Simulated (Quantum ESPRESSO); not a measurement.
CsPbBr3: equation of state with PBE

CsPbBr3:

```
Pb Cs Br
1.0
     5.87000    0.00000    0.00000
     0.00000    5.87000    0.00000
     0.00000    0.00000    5.87000
Pb Cs Br
1 1 3
Direct
  0.50000 0.50000 0.50000
  0.00000 0.00000 0.00000
  0.50000 0.50000 0.00000
  0.50000 0.00000 0.50000
  0.00000 0.50000 0.50000
```

Measurements of this composition are mostly on another form, of space group No. 62.

```json
{
  "Program": "Quantum ESPRESSO 7.5",
  "Task": "equation of state",
  "Functional": "PBE",
  "Potentials or basis": "SSSP 1.3 efficiency PBE",
  "Cutoff": "748 eV",
  "Density cutoff": "5987 eV",
  "k mesh": "5 × 5 × 5",
  "Occupations": "fermi-dirac, width 0.05 eV",
  "Spin": "no spin polarisation",
  "Mixing beta": "0.5",
  "Most SCF iterations": "120",
  "SCF threshold": "1e-09 Ry"
}
```

- Equilibrium volume: 43.21 Å³/atom (rough: see the caveat)
- Bulk modulus: 18.5 GPa (rough)

Energy against volume, from the lowest point:
| volume (Å³/atom) | energy (meV/atom) |
| --- | --- |
| 38.025 | 45.49 |
| 38.834 | 31.09 |
| 39.643 | 19.81 |
| 40.452 | 11.34 |
| 41.261 | 5.37 |
| 42.070 | 1.67 |
| 42.880 | 0.00 |

All runs of the series together: 8 min on 2 threads of Intel(R) Xeon(R) Platinum 8488C (Sapphire Rapids), on a shared host.

Caveat: the minimum lies near or beyond the end of the volumes run. Spin-orbit coupling is left out, which matters for the levels of Cs, Pb.
